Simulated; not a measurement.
# LuRu3B2 (P6/mmm): melt, quench and glass, part 4 of 4

What does a liquid and a glass of the formula of LuRu3B2 (P6/mmm) look like? Random packing, a short run at 2760 K, a quench and a relaxation.

DFT PBEsol, scalar-relativistic, plane waves, PAW. Earlier steps stand in the parts before.

## Step 15: The glass on a finer mesh

input.yaml

```yaml
crystal:
  lattice:
    - [6.7121184075, 0.0, 0.0]
    - [0.0, 6.7121184075, 0.0]
    - [0.0, 0.0, 6.7121184075]
  atoms:
    - { symbol: B, position: [0.4184542444, 0.8089947951, 0.2759629797] }
    - { symbol: B, position: [0.9378585539, 0.9087473954, -0.0050652234] }
    - { symbol: B, position: [0.6916202996, 0.4766560012, 0.9102988619] }
    - { symbol: B, position: [1.0132537451, 0.4186889679, 0.7812249103] }
    - { symbol: B, position: [0.2823562136, 0.8626438331, 0.8064433186] }
    - { symbol: B, position: [0.1593479335, 0.6581681774, 0.6720361095] }
    - { symbol: B, position: [0.464238354, 0.4213018116, 0.4448260764] }
    - { symbol: B, position: [0.1930035804, 0.3116663459, 1.0315963285] }
    - { symbol: Lu, position: [0.7606244987, 0.6182333333, 0.2695840033] }
    - { symbol: Lu, position: [0.7491914625, 0.0376888138, 0.3487202502] }
    - { symbol: Lu, position: [0.1065407454, 0.3804865096, 0.3987115231] }
    - { symbol: Lu, position: [0.6081143554, 0.0461932326, 0.8511789621] }
    - { symbol: Ru, position: [0.482814753, 0.694095947, 0.993666383] }
    - { symbol: Ru, position: [0.3470898219, 0.3908943208, 0.7578491068] }
    - { symbol: Ru, position: [0.4863244323, 0.3299657426, 0.1545478782] }
    - { symbol: Ru, position: [0.7166376059, 0.3628900562, 0.6179520099] }
    - { symbol: Ru, position: [0.108035181, 0.8170795794, 0.3940961905] }
    - { symbol: Ru, position: [0.4610315457, 0.7225339992, 0.5815202834] }
    - { symbol: Ru, position: [0.8469076748, 0.7219737586, 0.7401610079] }
    - { symbol: Ru, position: [0.8885952532, 0.259576676, 0.0387989378] }
    - { symbol: Ru, position: [0.1198612293, 0.6143713296, 0.0164415487] }
    - { symbol: Ru, position: [0.2285624634, 0.013444406, 0.0762914285] }
    - { symbol: Ru, position: [0.3800938099, 0.0994123849, 0.4961592681] }
    - { symbol: Ru, position: [0.0568368118, 0.0840342268, 0.7210496834] }
basis:
  ecutwfc: 420
kpoints:
  mp_grid: { grid: [2, 2, 2] }
hamiltonian:
  xc: pbesol
scf:
  occupations: { method: gaussian, width: 0.05 }
  n_extra_bands: 168
output:
  forces: true
  stress: true
  eigenvalues: true
  populations: true
  dos: { projected: true, de: 0.05 }
  bader: true
  write_density: true
  write_potential: true
  elf: true
  volumetric_format: npy
```

Launch:

```bash
$ dft run input.yaml --threads 8 --pin off --max-ram 14336MiB --backend cpu --events-out ev --progress --plain --runs-dir out
```

Standard output:

```text
Warning: RAYON_NUM_THREADS=8 ignored (pool sized by the plan → 8); use --threads N
Lu: projections on atomic orbitals take those of the free atom [Kr 4d10] 4f14 5s2 5p6 5d1 6s2, of charge +0.00 (hamiltonian.pseudopotentials.projection_atoms); the dataset's partial waves leave at most 5.1e-5 of an orbital's norm unspanned inside its sphere
scf.n_extra_bands = 168 over 158 filled bands (N_el = 316.0): the run solves 326 bands
Engine: dft, aarch64-unknown-linux-gnu
Pseudopotentials: kind: paw
Pseudopotential: B, paw, valence charge 3, recommended cutoff 420 eV (normal), B.paw
Pseudopotential: Lu, paw, valence charge 25, recommended cutoff 420 eV (normal), Lu.paw
Pseudopotential: Ru, paw, valence charge 16, recommended cutoff 420 eV (normal), Ru.paw
Functional definition: PBEsol
  exchange = pbesol_x
  correlation = pbesol_c
Crystal: 24 atoms, lattice volume = 302.398 Å³
Basis set: ecut = 420 eV, 5887 PW (Γ), exchange–correlation on 90×90×90 points (8 copies of the dense FFT grid, shifted against one another)
Bands: 326, of which v1, the nominal top of the filled ones, is band 158 counted from 1 (157 counted from 0)
Symmetry: 1 space group operations
Space group: P1 (ITA 1), of the structure as read, at distance tolerance 6.7e-5 Å
k-points: 8
Non-local potential: B, projectors of the file, l = 0: 2, l = 1: 2, l = 2: 1
Non-local potential: Lu, projectors of the file, l = 0: 3, l = 1: 2, l = 2: 2, l = 3: 3
Non-local potential: Ru, projectors of the file, l = 0: 3, l = 1: 2, l = 2: 2, l = 3: 1
PAW form: soft (Blöchl's): semilocal exchange-correlation on the pseudo side does not see the compensation charge
PAW frozen core: B, regenerated for the run's functional, and the local potential with it (the file was generated under x = pbe(κ = 0.804, μ = 0.2195149727645171), c = pbe(β = 0.06672455060314922))
PAW frozen core: Lu, regenerated for the run's functional, and the local potential with it (the file was generated under x = pbe(κ = 0.804, μ = 0.2195149727645171), c = pbe(β = 0.06672455060314922))
PAW frozen core: Ru, regenerated for the run's functional, and the local potential with it (the file was generated under x = pbe(κ = 0.804, μ = 0.2195149727645171), c = pbe(β = 0.06672455060314922))
PAW one-centre angular grid: B, 110 points (default); XC on 64 Gauss nodes
PAW one-centre angular grid: Lu, 590 points (default); XC on 64 Gauss nodes
PAW one-centre angular grid: Ru, 590 points (default); XC on 64 Gauss nodes
Initial density: superposition of atomic densities (neutral atoms: chi_scale 0, normalization atom), corrected by the library's trained network
Initial wavefunctions: pseudopotential atomic-orbital guess
Functional: x = pbesol(κ = 0.804, μ = 0.12345679012345678), c = pbesol(β = 0.046)
SCF iter   1: F=—  HF=-129469.352815 eV  |F-HF|=—  |Δ(HF+E_count)|=         —  Δρ=1.44e-2  dr2=8.56e-1  ethr=1.77e-3  ⟨swp⟩=6.0  Hψ=13641  notcnv=0  defer=1209
preconditioner: auto → Kerker (q_TF=auto, 2.748 Å⁻¹)  [metal: Δε(μ)=0.008 eV  Ē_g=21.291 eV  σ=0.050 eV  W_gap=0.09  n_scr=92 (ndim 8)  ℏωp=31.1 eV  f_vac=0.000  D(μ)=22.24/eV (n_scr^D=250)]
SCF iter   2: F=—  HF=-129469.269618 eV  |F-HF|=—  |Δ(HF+E_count)|=   8.32e-2  Δρ=7.35e-3  dr2=2.73e-1  ethr=2.71e-4  ⟨swp⟩=2.0  Hψ=3295  notcnv=0  defer=1210
SCF iter   3: F=—  HF=-129469.237914 eV  |F-HF|=—  |Δ(HF+E_count)|=   3.17e-2  Δρ=1.46e-3  dr2=1.15e-2  ethr=8.64e-5  ⟨swp⟩=2.0  Hψ=2095  notcnv=0  defer=1213
SCF iter   4: F=—  HF=-129469.239706 eV  |F-HF|=—  |Δ(HF+E_count)|=   1.79e-3  Δρ=1.32e-3  dr2=7.28e-3  ethr=3.64e-6  ⟨swp⟩=3.1  Hψ=4172  notcnv=0  defer=1253
SCF iter   5: F=—  HF=-129469.234263 eV  |F-HF|=—  |Δ(HF+E_count)|=   5.44e-3  Δρ=3.09e-4  dr2=3.32e-4  ethr=2.30e-6  ⟨swp⟩=3.0  Hψ=3444  notcnv=0  defer=1279
SCF iter   6: F=—  HF=-129469.234246 eV  |F-HF|=—  |Δ(HF+E_count)|=   1.62e-5  Δρ=8.82e-5  dr2=3.41e-5  ethr=1.05e-7  ⟨swp⟩=2.1  Hψ=2574  notcnv=0  defer=1279
SCF iter   7: F=—  HF=-129469.233904 eV  |F-HF|=—  |Δ(HF+E_count)|=   3.43e-4  Δρ=8.86e-5  dr2=1.74e-5  ethr=1.08e-8  ⟨swp⟩=3.0  Hψ=3245  notcnv=0  defer=1279
SCF iter   8: F=—  HF=-129469.233874 eV  |F-HF|=—  |Δ(HF+E_count)|=   2.92e-5  Δρ=2.15e-5  dr2=1.54e-6  ethr=5.51e-9  ⟨swp⟩=3.0  Hψ=3071  notcnv=0  defer=1279
SCF iter   9: F=—  HF=-129469.233874 eV  |F-HF|=—  |Δ(HF+E_count)|=   2.23e-7  Δρ=6.83e-6  dr2=2.06e-7  ethr=4.89e-10  ⟨swp⟩=3.0  Hψ=3057  notcnv=0  defer=1279
SCF iter  10: F=—  HF=-129469.233875 eV  |F-HF|=—  |Δ(HF+E_count)|=   2.71e-7  Δρ=1.10e-5  dr2=2.84e-7  ethr=3.16e-11  ⟨swp⟩=24.5  Hψ=34487  notcnv=0  recentre
SCF iter  11: F=-129469.233874 eV  HF=-129469.233874 eV  |F-HF|=8.43e-9  |Δ(HF+E_count)|=   4.02e-7  Δρ=1.64e-6  dr2=1.14e-8  ethr=3.16e-11  ⟨swp⟩=10.4  Hψ=17004  notcnv=0
SCF 1 converged in 11 iterations: F = -129469.233874 eV  dr2 = 1.14e-8
SCF converged after 11 iterations
Free energy (F): -129469.233874 eV
Harris-Foulkes:  -129469.233874 eV  (|F-HF|=8.43e-9)
Internal energy: -129469.204194 eV  (E = F + TS)
E sigma→0 (E₀):  -129469.219034 eV
Entropy (-TS):   -0.029680 eV (-1.237 meV/atom)
Fermi energy:    19.572611 eV
--- Per-component energies (eV) ---
  E_band       = -355.808659
  E_kinetic    = 8274.402595
  E_local      = -42394.718910  (includes V_loc(G=0)·N_el)
  E_nonlocal   = 6567.539406
  E_hartree    = 16363.255977
  E_xc         = -3410.768863
  E_vxc        = -4219.485030  (∫ρ·V_xc dr)
  E_paw        = -70426.756487  (= ΣΔE_a)
  E_vpaw       = -1310.055058  (= ΣTr[D̂ρ^β])
  E_aug_tail   = -0.002214  (compensation charges beyond the density's cutoff)
  E_ewald      = -44450.081607
  E_core_change = 7.925910  (= ΣΔE_core)
  E_smearing   = -0.029680  (= −TS)
  E_closure    = -0.000000  (closes the sum)
  Σ components = -129469.233874   (vs F -129469.233874, Δ=0.00e0)
--- Forces (eV/Å), atoms counted from 1 ---
  atom   1  B     -0.73195572     0.50285522     0.40488736
  atom   2  B      0.07416973     0.27663146    -0.26283553
  atom   3  B     -0.30086934    -0.30641588    -0.07653418
  atom   4  B     -0.34427130     0.11628643    -0.25221977
  atom   5  B     -0.60378647     0.20215571    -0.01802751
  atom   6  B     -0.46593673    -0.16098810     0.11196499
  atom   7  B      0.76163792    -0.19560057     0.25040148
  atom   8  B      0.51975559    -0.00413080    -0.38102032
  atom   9  Lu    -0.00354349    -0.66051209     0.02146455
  atom  10  Lu     0.28640664     0.13001077     0.69497881
  atom  11  Lu    -0.26363406     0.05981771    -0.02230275
  atom  12  Lu     0.10845280     0.07098840    -0.41238532
  atom  13  Ru     0.47759831     0.37539015    -0.09105995
  atom  14  Ru    -0.47940230     0.43873612     0.48770635
  atom  15  Ru    -0.35578786    -0.02497455    -0.05334241
  atom  16  Ru     0.25270114    -0.42209981     0.08855000
  atom  17  Ru     0.03289442     0.22117038     0.33167200
  atom  18  Ru     0.80189687    -0.95774721    -0.75442866
  atom  19  Ru     0.42677048    -0.21007077    -0.02909941
  atom  20  Ru    -0.15770078     0.03804887    -0.31706528
  atom  21  Ru    -0.11782518     1.11182706    -0.15875075
  atom  22  Ru     0.75238947    -0.74148987     0.92221073
  atom  23  Ru    -0.44150746    -0.04003846    -0.44788838
  atom  24  Ru    -0.22847809     0.18011212    -0.03687714
  max |Σ_I F_I| component: 3.77e-5 eV/Å
--- Stress (GPa, compression-positive) ---
        5.649740      -0.045010       0.522412
       -0.045011       1.542167       0.770033
        0.522412       0.770034      -3.628673
  P = ⅓ Tr σ = 1.1877 GPa (11.877 kbar)
--- Band table (eV; the first three rows and the last of 8) ---
  k-point 0: bands = ["-53.1918", "-53.1021", "-53.0822", "-53.0690", "-52.8671", "-52.8259", "-52.8182", "-52.7820", "-52.7076", "-52.6772", "-52.6563", "-52.5210", "-35.7362", "-35.4916", "-35.4502", "-35.2109", "-23.5377", "-23.4277", "-23.3902", "-23.2807", "-23.2764", "-23.2714", "-23.2250", "-23.2152", "-23.1519", "-23.1420", "-23.1206", "-23.0845", "-23.0697", "-23.0231", "-22.9680", "-22.9189", "-22.9030", "-22.8812", "-22.8531", "-22.8425", "-22.8414", "-22.8190", "-22.8006", "-22.7902", "-22.7748", "-22.7541", "-22.7162", "-22.7124", "-22.6811", "-22.6615", "-22.6271", "-22.5939", "-22.5591", "-22.5512", "-22.5421", "-22.4416", "-6.9366", "-6.5939", "-6.5068", "-6.4688", "-6.2915", "-6.2571", "-6.1929", "-6.1339", "-6.1116", "-6.0557", "-6.0428", "-5.9989", "8.5216", "10.1512", "10.8979", "11.2807", "11.4080", "11.9853", "12.1336", "12.8869", "13.6472", "13.7231", "13.8592", "13.9096", "14.2730", "14.3331", "14.3634", "14.5343", "14.6798", "14.9418", "15.0048", "15.1205", "15.2328", "15.2705", "15.3321", "15.3717", "15.3910", "15.3991", "15.4155", "15.4353", "15.4489", "15.4632", "15.5029", "15.5174", "15.5693", "15.5766", "15.5951", "15.6086", "15.6192", "15.6378", "15.6481", "15.6530", "15.6686", "15.6720", "15.6849", "15.6952", "15.7187", "15.7411", "15.7880", "15.8165", "15.8423", "15.8707", "15.8906", "15.9055", "15.9405", "15.9545", "16.0458", "16.0789", "16.1583", "16.1992", "16.2859", "16.3758", "16.4881", "16.6366", "16.6674", "16.6951", "16.7349", "16.8958", "16.9693", "17.0428", "17.1242", "17.1610", "17.2217", "17.4663", "17.5028", "17.5411", "17.6180", "17.6495", "17.7564", "17.8753", "18.0051", "18.1732", "18.2408", "18.3228", "18.3360", "18.3979", "18.5397", "18.6308", "18.7759", "18.8261", "18.9071", "18.9768", "19.0487", "19.2973", "19.3766", "19.5463", "19.7394", "19.9959", "20.0475", "20.1578", "20.2723", "20.3235", "20.4584", "20.7456", "21.0062", "21.1415", "21.2941", "21.5295", "21.6437", "21.9333", "22.0512", "22.2626", "22.3792", "22.6112", "22.6927", "22.8097", "22.9029", "23.1427", "23.2828", "23.6635", "23.9888", "24.0801", "24.4322", "24.5133", "24.7817", "24.8390", "25.0542", "25.1173", "25.2688", "25.5445", "25.6275", "25.8853", "26.0242", "26.1180", "26.2687", "26.3694", "26.5732", "26.6818", "26.9063", "27.0460", "27.2139", "27.2671", "27.7116", "27.9447", "28.2986", "28.4312", "28.6956", "28.8687", "29.0095", "29.3983", "29.5110", "29.7392", "30.0685", "30.2395", "30.4312", "30.6034", "30.8007", "30.8850", "31.2618", "31.3670", "31.8357", "32.1270", "32.4033", "32.5014", "32.7697", "32.8772", "32.9789", "33.0497", "33.3100", "33.4470", "33.6760", "33.7586", "33.9516", "34.0095", "34.1301", "34.4033", "34.5974", "34.7422", "34.9990", "35.1641", "35.4425", "35.5236", "35.5923", "35.9294", "36.1252", "36.1482", "36.3666", "36.6054", "36.7794", "36.9053", "37.0202", "37.0619", "37.2046", "37.4608", "37.5784", "37.6768", "38.0351", "38.1270", "38.3735", "38.5651", "38.6947", "38.9012", "39.1689", "39.2917", "39.5198", "39.5725", "39.8294", "39.9477", "39.9910", "40.2814", "40.3668", "40.4013", "40.7492", "40.8452", "41.2999", "41.3672", "41.5904", "41.6908", "41.8573", "42.0132", "42.1772", "42.3690", "42.4655", "42.6291", "42.8491", "42.8825", "43.0849", "43.1864", "43.4134", "43.6141", "43.7807", "43.8714", "43.9651", "44.0489", "44.3679", "44.5402", "44.7025", "44.9132", "45.0173", "45.1504", "45.4135", "45.4926", "45.6508", "45.7102", "45.9856", "46.0248", "46.2117", "46.2939", "46.4633", "46.5913", "46.6812", "46.8674", "46.9383", "47.1080", "47.2699", "47.3489", "47.4834", "47.6265", "47.8916", "48.0252", "48.1768", "48.3412", "48.4155", "48.5091"]
[... 3 lines left out ...]
--- Löwdin populations: 24 sites ---
  site symbol       q [e]
     0      B      3.5279
     1      B      3.4966
     2      B      3.5035
     3      B      3.3524
     4      B      3.4398
     5      B      3.3857
     6      B      3.4780
     7      B      3.5069
     8     Lu     24.8745
     9     Lu     24.8111
    10     Lu     24.8247
    11     Lu     24.8862
    12     Ru     15.6646
    13     Ru     15.5990
    14     Ru     15.7039
    15     Ru     15.7769
    16     Ru     15.7645
    17     Ru     15.6119
    18     Ru     15.6353
    19     Ru     15.7374
    20     Ru     15.5973
    21     Ru     15.5786
    22     Ru     15.7464
    23     Ru     15.6484
  spilling = 0.002685 (of n_electrons = 316.000000)
--- Bader charges: 24 sites ---
  site symbol  charge [e]  shift [e]
     0      B     -0.2897     0.0036
     1      B     -0.3564     0.0024
     2      B     -0.1492     0.0044
     3      B     -0.0818     0.0028
     4      B     -0.1237     0.0046
     5      B     -0.1373     0.0036
     6      B     -0.2767     0.0051
     7      B     -0.1588     0.0064
     8     Lu      1.3332     0.0001
     9     Lu      1.3481     0.0001
    10     Lu      1.4264     0.0001
    11     Lu      1.4229     0.0002
    12     Ru     -0.3499     0.0038
    13     Ru     -0.1125     0.0022
    14     Ru     -0.3848     0.0030
    15     Ru     -0.6479     0.0030
    16     Ru     -0.4860     0.0018
    17     Ru     -0.2511     0.0041
    18     Ru     -0.2448     0.0025
    19     Ru     -0.6747     0.0032
    20     Ru     -0.1441     0.0024
    21     Ru     -0.1434     0.0045
    22     Ru     -0.3492     0.0004
    23     Ru     -0.1686     0.0015
  estimated error of the sums over rays = 9.6e-4 e
```

Run time: 50 s. Hardware: 8 threads of Arm Neoverse V1, shared host; peak memory 2.8 GiB.

In short: volume 12.600 Å³/atom, pressure 1.19 GPa, no gap.

Counts of states by energy window, in eV from the Fermi level:

```tsv
from	to	total	Ru 4d	Lu 4f	B 2p	Lu 5d
-7	-6	3.60	1.50	0.01	0.99	0.15
-6	-5	12.38	6.25	0.12	3.82	0.49
-5	-4	33.02	10.92	15.84	3.89	0.85
-4	-3	59.40	14.95	38.98	2.70	1.27
-3	-2	23.44	17.26	0.65	2.32	1.66
-2	-1	21.33	16.12	0.18	1.86	1.80
-1	0	19.64	14.85	0.09	1.53	1.88
0	1	14.82	10.38	0.03	1.60	1.62
1	2	10.67	5.87	0.01	1.73	2.00
2	3	11.13	4.63	0.01	2.10	3.11
3	4	10.41	3.29	0.01	2.16	3.66
4	5	10.28	2.49	0.01	2.36	3.78
5	6	10.51	1.98	0.01	2.57	3.79
```

Density in a lattice plane of the grid's cell (edges 6.71 and 6.71 Å, at 0.464 of the third edge), which holds B and Ru.

Ten even steps from ' ' (0.15 e/Å³) to '@' (9.81 e/Å³):
```
                            ..++%%%%**::        
                              ..----::          
                                                
                  ....                          
                ......                          
                  ....          ......          
                              ..==****--..      
    ....                      --##@@@@**::      
  ::----..                    --##@@@@**::      
..--++==::                    ..--++==::        
  ::----..                        ....          
    ....                                        
                                                
                                                
            ..----::..                          
          ..--##%%**--                          
          ..++@@@@%%==..                        
            --**##**--        ..::::..          
            ..::::::        ..==####++::        
                            ::**@@@@##--        
```
Columns run along the first of these edges and rows up along the second, over one cell in 24 and 20 even steps from the bottom left corner. Atoms in the plane (fractional): B at (0.42, 0.44), Ru at (0.69, 0.99), Ru at (0.33, 0.15), Ru at (0.72, 0.58).

ELF in the same plane.

Ten even steps from ' ' (0.01) to '@' (0.74):
```
..........::----------------++%%####%%**------::
::--::....::------------==----++##%%**==--==::..
--==--::..::::::------------::::--------++==::..
::--::....::----==++++----------::--==++**++::..
........::------==**++==::------::::----====--..
::::::--====------====--::------==**++==----==--
----------====--::::----------**%%%%%%%%++----==
--++++++--::--====++++++++----##%%==++%%**------
==##%%##++----++######%%##++==##%%++**%%**--==--
++##%%%%##==--**##==::==%%##==++##%%%%##==------
==##%%%%**--==##**..  ..**%%++--====++========--
--==++++----==####==::--**%%++====++##%%%%##**==
==--------====++##@@@@@@%%**==--++%%@@@@%%%%%%**
++==--====------==++**##**==::--**%%**--::++##**
====------::++######++==--::::--**%%##----++##**
------::::==%%%%##%%%%==--------**%%@@@@%%%%##++
--::------++%%**==##%%++----::::--++**##%%##**==
----------++%%%%%%%%##==------++**##**==--==++==
::::--==----==**##**==------++%%%%%%%%**----==--
......::--::::::::::::------##@@++==%%##==--==--
```
Columns run along the first of these edges and rows up along the second, over one cell in 24 and 20 even steps from the bottom left corner. Atoms in the plane (fractional): B at (0.42, 0.44), Ru at (0.69, 0.99), Ru at (0.33, 0.15), Ru at (0.72, 0.58).

Both are smooth fields of the valence electrons: close to the nuclei they are not physical.

Maxima of ELF outside the ion cores: 0.78 on the B–B line, 0.9 Å from B; 0.77 beside B, off the lines to its neighbours, 0.8 Å from B; 0.75 on the B–Ru line, 0.8 Å from B.

## Step 16: Results

This closing draws on all 4 parts.

| quantity | value |
| --- | --- |
| liquid: length | 240 steps of 2 fs |
| liquid: temperature, first and last step | 2645 and 3853 K |
| liquid: temperature, second half | mean 2670 K, from 1785 to 4156 K |
| liquid: potential energy, second half | +219 meV/atom from this run's first step |
| quench: length | 240 steps of 2 fs |
| quench: temperature, first and last step | 2645 and 335 K |
| quench: temperature, second half | mean 997 K, from 325 to 1858 K |
| quench: potential energy, second half | -220 meV/atom from this run's first step |
| glass over crystal | +306 meV/atom |
| volume of glass over crystal | 0.995 |
| gap on the mesh, glass and crystal | none (metal), none (metal) |

**Reading.** Liquid: Against a set 2760 K the second half averages 2670 K with a spread of 498 K (in equilibrium 24 atoms would scatter by about 460 K, over a far longer run). The bonding pattern changes, first at 44.0 fs: B3–B4 forms. No element travels much more than 1 Å, so the liquid hasn't yet diffused. Quench: Under a schedule from 2760 to 300 K over 480 fs, the atoms average 454 K over the last tenth of the run. Such a rate, of order 10^16 K/s, is far beyond any furnace or quench, and the atoms lag the set-point. The bonding pattern changes, first at 70.0 fs: B1–B7 forms. The glass lies 306 meV/atom above the crystal at -0.5 % in volume. It was relaxed at the zone centre and read on a 2×2×2 mesh, where it is no exact minimum (largest force component 1.11 eV/Å), and it is one small sample. The runs last under a picosecond at the zone centre alone, so the structures keep a memory of the random packing. Spin–orbit coupling is left out.
